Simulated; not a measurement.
# N on a HfN(100) slab cut from the Fm-3m phase: a line through an energy map, part 2 of 2

Aim: follow the energy of N on a HfN(100) slab cut from the Fm-3m phase (6 atoms of substrate and one adsorbate in a 1 × 1 cell) along one coordinate, height of N7 above the plane of N6, with the other held at position of N7 along the diagonal of the surface cell, from above N6 = 1.13 Å.

DFT PBEsol, scalar-relativistic, plane waves, PAW. The steps go on from the part before.

**6. A run with other settings**

Input file input.yaml:

```yaml
crystal:
  lattice:
    - [3.1832060685, 0.0, 0.0]
    - [0.0, 3.1832060685, 0.0]
    - [0.0, 0.0, 21.5465394234]
  atoms:
    - { symbol: Hf, position: [0.5, 0.5, 0.1856446607] }
    - { symbol: "N", position: [0.0, 0.0, 0.1856446607] }
    - { symbol: Hf, position: [0.0, 0.0, 0.2883707341] }
    - { symbol: "N", position: [0.5, 0.5, 0.2862821398] }
    - { symbol: Hf, position: [0.5, 0.5, 0.3869148661] }
    - { symbol: "N", position: [0.0, 0.0, 0.3966548528] }
    - { symbol: "N", position: [0.25, 0.25, 0.5085057609], spin: 3.0 }
basis:
  ecutwfc: 420
kpoints:
  mp_grid: { grid: [8, 8, 1] }
hamiltonian:
  xc: pbesol
  pseudopotentials: { kind: paw, paw: { folder: soft_1 } }
scf:
  occupations: { method: gaussian, width: 0.1 }
  max_iter: 80
output:
  forces: true
  eigenvalues: true
magnetization:
  spin_polarized: true
efield:
  axis: 3
  dipole_correction: true
  ramp_width: 0.04
total_charge: 4
```

Run with:

```
$ dft run input.yaml --threads 1 --pin off --max-ram 3072MiB --backend cpu --events-out ev --progress --plain --runs-dir out
```

What it wrote:

```text
Error: efield: with total_charge ≠ 0 without external_charges — the saw-weighted dipole of a charged cell depends on the ramp position (the isolated-slab reference a dipole correction restores does not exist for a charged slab), so the field energy is ill-defined under the jellium convention; neutralise the cell or drop the efield: block, which crystal.periodic lets a charged slab do
```

Run time: 0.06 s. Hardware: 1 thread of Intel Xeon at 2.50GHz (Skylake/Cascade Lake), shared host; peak memory 0.039 GiB.

**7. Why it ended so**

The run ended at the input check. It says: «efield: with total_charge ≠ 0 without external_charges — the saw-weighted dipole of a charged cell depends on the ramp position (the isolated-slab reference a dipole correction restores does not exist for a charged slab) ...»

Look at the input: total_charge is 4. With this charge the calculation describes a differently charged system.

Remedy: delete total_charge (the default then holds).

**8. Grid point (1.13 Å, 2.81 Å)**

Input file input.yaml:

```yaml
crystal:
  lattice:
    - [3.1832060685, 0.0, 0.0]
    - [0.0, 3.1832060685, 0.0]
    - [0.0, 0.0, 21.5465394234]
  atoms:
    - { symbol: Hf, position: [0.5, 0.5, 0.1856446607] }
    - { symbol: "N", position: [0.0, 0.0, 0.1856446607] }
    - { symbol: Hf, position: [0.0, 0.0, 0.2883707341] }
    - { symbol: "N", position: [0.5, 0.5, 0.2862821398] }
    - { symbol: Hf, position: [0.5, 0.5, 0.3869148661] }
    - { symbol: "N", position: [0.0, 0.0, 0.3966548528] }
    - { symbol: "N", position: [0.25, 0.25, 0.5270702269], spin: 3.0 }
basis:
  ecutwfc: 420
kpoints:
  mp_grid: { grid: [8, 8, 1] }
hamiltonian:
  xc: pbesol
  pseudopotentials: { kind: paw, paw: { folder: soft_1 } }
scf:
  occupations: { method: gaussian, width: 0.1 }
output:
  forces: true
  eigenvalues: true
  populations: true
magnetization:
  spin_polarized: true
efield:
  axis: 3
  dipole_correction: true
  ramp_width: 0.04
```

Run with:

```
$ dft run input.yaml --threads 1 --pin off --max-ram 3072MiB --backend cpu --events-out ev --progress --plain --runs-dir out
```

What it wrote, shortened:

```text
Warning: <dir> the record states the generating functional pbe (its physics header spells it `PBE`), which answers neither for hamiltonian.xc's functional nor for the pbesol family's — results may be inconsistent (PPs are generated against a specific XC)
[...]
Warning: RAYON_NUM_THREADS=1 ignored (pool sized by the plan → 1); use --threads N
[...]
Pseudopotentials: kind: paw
Pseudopotential: Hf, paw, valence charge 26, recommended cutoff 420 eV (normal), <dir>
Pseudopotential: N, paw, valence charge 5, recommended cutoff 420 eV (normal), <dir>
Functional definition: PBEsol
[...]
Crystal: 7 atoms, lattice volume = 218.327 Å³
Basis set: ecut = 420 eV, 4281 PW (Γ), exchange–correlation on 48×48×300 points (8 copies of the dense FFT grid, shifted against one another)
Bands: 61, of which v1, the nominal top of the filled ones, is band 49 counted from 1 (48 counted from 0)
Symmetry: 2 space group operations
k-points: 21 of 64 (time reversal used)
[...]
Starting moments: Σ|m| = 3 μB on 1 of 7 sites
[...]
WARN: efield: at this solve's end the planar-averaged density reaches 1.96e-5 e/Å³ inside the ramp window [0.7899, 0.9228] (bound 1e-5 e/Å³); the window's nearer edge stands 5.66 Å from this solve's nearest atom along the axis. Its work functions, free energy, forces, stress, dipole, [...]
E sigma→0 (E₀):  -48314.216013 eV
Entropy (-TS):   -0.017365 eV (-2.481 meV/atom)
Fermi energy:    4.403440 eV
Dipole field:    D = -0.138871 V/Å  (p = -0.167555 e·Å, saw-weighted, corrected)
Work function:   Φ+ = 5.8104 eV   Φ− = 2.8180 eV
Levels:          The Fermi level and band energies are counted from a zero that moves with the ramp; work functions are not
Vacuum region:   at the solve's end the planar-averaged density reaches 1.96e-5 e/Å³ inside the ramp window [0.7899, 0.9228] (bound 1e-5 e/Å³)
[...]
--- Forces (eV/Å), atoms counted from 1 ---
  atom   1  Hf    -0.00322124    -0.00322124     1.32724957
  atom   2  N     -0.00053663    -0.00053663    -1.32200347
  atom   3  Hf    -0.00489329    -0.00489329     0.05392252
  atom   4  N     -0.00191290    -0.00191290    -0.21953953
  atom   5  Hf    -0.04432799    -0.04432799     1.39272863
  atom   6  N     -0.05203883    -0.05203883    -0.75828787
  atom   7  N      0.10693351     0.10693351    -0.47406555
[...]
--- Band table (eV; the first three rows and the last of 42) ---
[...]
--- Löwdin populations: 7 sites ---
  site symbol       q [e]    m [muB]
     0     Hf     25.2121    -0.0512
     1      N      5.6976    -0.0005
     2     Hf     25.3855    -0.0127
     3      N      5.5711     0.0015
     4     Hf     25.1370    -0.0453
     5      N      5.6602     0.0295
     6      N      5.1120     2.7661
  spilling = 0.002291 (of n_electrons = 98.000000)
```

It took 2.8 min on 1 thread of Intel Xeon at 2.50GHz (Skylake/Cascade Lake), shared host; peak memory 0.71 GiB.

This gives work function 5.81 eV (top face), 2.82 eV (bottom face); dipole along +c -0.168 e·Å per cell.

**9. Point (1.13 Å, 3.31 Å)**

Edit input.yaml of step 8 so:

```diff
@@ -12,3 +12,3 @@
     - { symbol: "N", position: [0.0, 0.0, 0.3966548528] }
-    - { symbol: "N", position: [0.25, 0.25, 0.5270702269], spin: 3.0 }
+    - { symbol: "N", position: [0.25, 0.25, 0.5502758095], spin: 3.0 }
 basis:
```

Run with:

```
$ dft run input.yaml --threads 1 --pin off --max-ram 3072MiB --backend cpu --events-out ev --progress --plain --runs-dir out
```

What it wrote, shortened:

```text
[...]
SCF converged after 17 iterations
Magnetization: 2.7617 μB (50.3808 up, 47.6192 down)
Absolute magnetization: 2.9682 μB (∫|ρ↑−ρ↓|, with the PAW one-centre terms)
Spin contamination: 0.1647 ħ² per cell (⟨S²⟩ above its minimum at these occupations)
[...]
Free energy (F): -48314.047314 eV
[...]
E sigma→0 (E₀):  -48314.038852 eV
Entropy (-TS):   -0.016924 eV (-2.418 meV/atom)
Fermi energy:    4.514969 eV
Dipole field:    D = -0.122009 V/Å  (p = -0.147210 e·Å, saw-weighted, corrected)
Work function:   Φ+ = 5.5234 eV   Φ− = 2.8941 eV
Levels:          The Fermi level and band energies are counted from a zero that moves with the ramp; work functions are not
Vacuum region:   at the solve's end the planar-averaged density reaches 3.69e-5 e/Å³ inside the ramp window [0.8015, 0.9344] (bound 1e-5 e/Å³)
[...]
--- Forces (eV/Å), atoms counted from 1 ---
  atom   1  Hf     0.00007321     0.00007321     1.29383117
  atom   2  N     -0.00091535    -0.00091535    -1.29313615
  atom   3  Hf    -0.00275357    -0.00275357     0.08484538
  atom   4  N      0.00020175     0.00020175    -0.15982249
  atom   5  Hf    -0.01255866    -0.01255866     0.77345344
  atom   6  N     -0.01224264    -0.01224264    -0.44806873
  atom   7  N      0.02819476     0.02819476    -0.25111562
[...]
--- Band table (eV; the first three rows and the last of 42) ---
[...]
--- Löwdin populations: 7 sites ---
  site symbol       q [e]    m [muB]
     0     Hf     25.2102    -0.0527
     1      N      5.6970    -0.0000
     2     Hf     25.3883    -0.0157
     3      N      5.5693    -0.0001
     4     Hf     25.1449    -0.0308
     5      N      5.6788     0.0110
     6      N      5.0891     2.8595
  spilling = 0.002269 (of n_electrons = 98.000000)
```

Wall time 2.6 min (1 thread of Intel Xeon at 2.50GHz (Skylake/Cascade Lake), shared host); peak memory 0.71 GiB.

Read from this run: work function 5.52 eV (top face), 2.89 eV (bottom face); dipole along +c -0.147 e·Å per cell.

**10. Grid point (1.13 Å, 4.01 Å)**

Edit input.yaml of step 9 so:

```diff
@@ -12,3 +12,3 @@
     - { symbol: "N", position: [0.0, 0.0, 0.3966548528] }
-    - { symbol: "N", position: [0.25, 0.25, 0.5502758095], spin: 3.0 }
+    - { symbol: "N", position: [0.25, 0.25, 0.5827636251], spin: 3.0 }
 basis:
```

Run with:

```
$ dft run input.yaml --threads 1 --pin off --max-ram 3072MiB --backend cpu --events-out ev --progress --plain --runs-dir out
```

What it wrote, shortened:

```text
Warning: <dir> the record states the generating functional pbe (its physics header spells it `PBE`), which answers neither for hamiltonian.xc's functional nor for the pbesol family's — results may be inconsistent (PPs are generated against a specific XC)
[...]
Warning: RAYON_NUM_THREADS=1 ignored (pool sized by the plan → 1); use --threads N
[...]
Pseudopotentials: kind: paw
Pseudopotential: Hf, paw, valence charge 26, recommended cutoff 420 eV (normal), <dir>
Pseudopotential: N, paw, valence charge 5, recommended cutoff 420 eV (normal), <dir>
Functional definition: PBEsol
[...]
Crystal: 7 atoms, lattice volume = 218.327 Å³
Basis set: ecut = 420 eV, 4281 PW (Γ), exchange–correlation on 48×48×300 points (8 copies of the dense FFT grid, shifted against one another)
Bands: 61, of which v1, the nominal top of the filled ones, is band 49 counted from 1 (48 counted from 0)
Symmetry: 2 space group operations
k-points: 21 of 64 (time reversal used)
[...]
Starting moments: Σ|m| = 3 μB on 1 of 7 sites
[...]
WARN: efield: at this solve's end the planar-averaged density reaches 6.07e-5 e/Å³ inside the ramp window [0.8178, 0.9506] (bound 1e-5 e/Å³); the window's nearer edge stands 5.06 Å from this solve's nearest atom along the axis. Its work functions, free energy, forces, stress, dipole, [...]
E sigma→0 (E₀):  -48313.925413 eV
Entropy (-TS):   -0.017709 eV (-2.530 meV/atom)
Fermi energy:    4.582653 eV
Dipole field:    D = -0.111644 V/Å  (p = -0.134704 e·Å, saw-weighted, corrected)
Work function:   Φ+ = 5.3743 eV   Φ− = 2.9682 eV
Levels:          The Fermi level and band energies are counted from a zero that moves with the ramp; work functions are not
Vacuum region:   at the solve's end the planar-averaged density reaches 6.07e-5 e/Å³ inside the ramp window [0.8178, 0.9506] (bound 1e-5 e/Å³)
[...]
--- Forces (eV/Å), atoms counted from 1 ---
  atom   1  Hf    -0.00002276    -0.00002276     1.24485926
  atom   2  N     -0.00012452    -0.00012452    -1.25545949
  atom   3  Hf    -0.00087992    -0.00087992     0.10662218
  atom   4  N      0.00038096     0.00038096    -0.12690958
  atom   5  Hf    -0.00191397    -0.00191397     0.37132502
  atom   6  N     -0.00156824    -0.00156824    -0.24367971
  atom   7  N      0.00412725     0.00412725    -0.09661583
[...]
--- Band table (eV; the first three rows and the last of 42) ---
[...]
--- Löwdin populations: 7 sites ---
  site symbol       q [e]    m [muB]
     0     Hf     25.2085    -0.0513
     1      N      5.6964    -0.0002
     2     Hf     25.3905    -0.0140
     3      N      5.5687    -0.0013
     4     Hf     25.1550    -0.0171
     5      N      5.6911     0.0024
     6      N      5.0680     2.9161
  spilling = 0.002263 (of n_electrons = 98.000000)
```

Wall time 3.1 min (1 thread of Intel Xeon at 2.50GHz (Skylake/Cascade Lake), shared host); peak memory 0.71 GiB.

Read from this run: work function 5.37 eV (top face), 2.97 eV (bottom face); dipole along +c -0.135 e·Å per cell.

**11. Results**

This closing draws on all 2 parts.

| height of N7 above the plane of N6 (Å) | step | energy (eV) | slope (eV per Å) | magnetic moment (μB per cell) | work function of the top face (eV) | dipole moment (e·Å) |
| --- | --- | --- | --- | --- | --- | --- |
| 1.69 | 3 | 0.00 | 3.05 | −0.45 | 7.17 | −0.251 |
| 2.05 | 4 | 0.48 | 0.68 | 2.44 | 6.77 | −0.228 |
| 2.41 | 5 | 0.72 | 0.65 | 2.61 | 6.19 | −0.192 |
| 2.81 | 8 | 0.95 | 0.47 | 2.68 | 5.81 | −0.168 |
| 3.31 | 9 | 1.12 | 0.25 | 2.76 | 5.52 | −0.147 |
| 4.01 | 10 | 1.24 | 0.10 | 2.83 | 5.37 | −0.135 |

Energies count from the lowest point of the line. Slopes come from the forces (and the stress, where the cell changes), not from differences of energies.

```
                                             run  outcome
step 6, run with total_charge 4 (against step 5)  refused
```

The energy is lowest at the end of the line, 1.69 Å, so the minimum along this coordinate may lie outside the range. The highest point computed, at 4.01 Å, lies 1.24 eV above the lowest. This is one cut through a surface in two coordinates; the map's lowest point lies off it. The host is rigid and the atom is kept to this plane, so wells and barriers of the map are not those of diffusion. Spin-orbit coupling is left out for Hf.
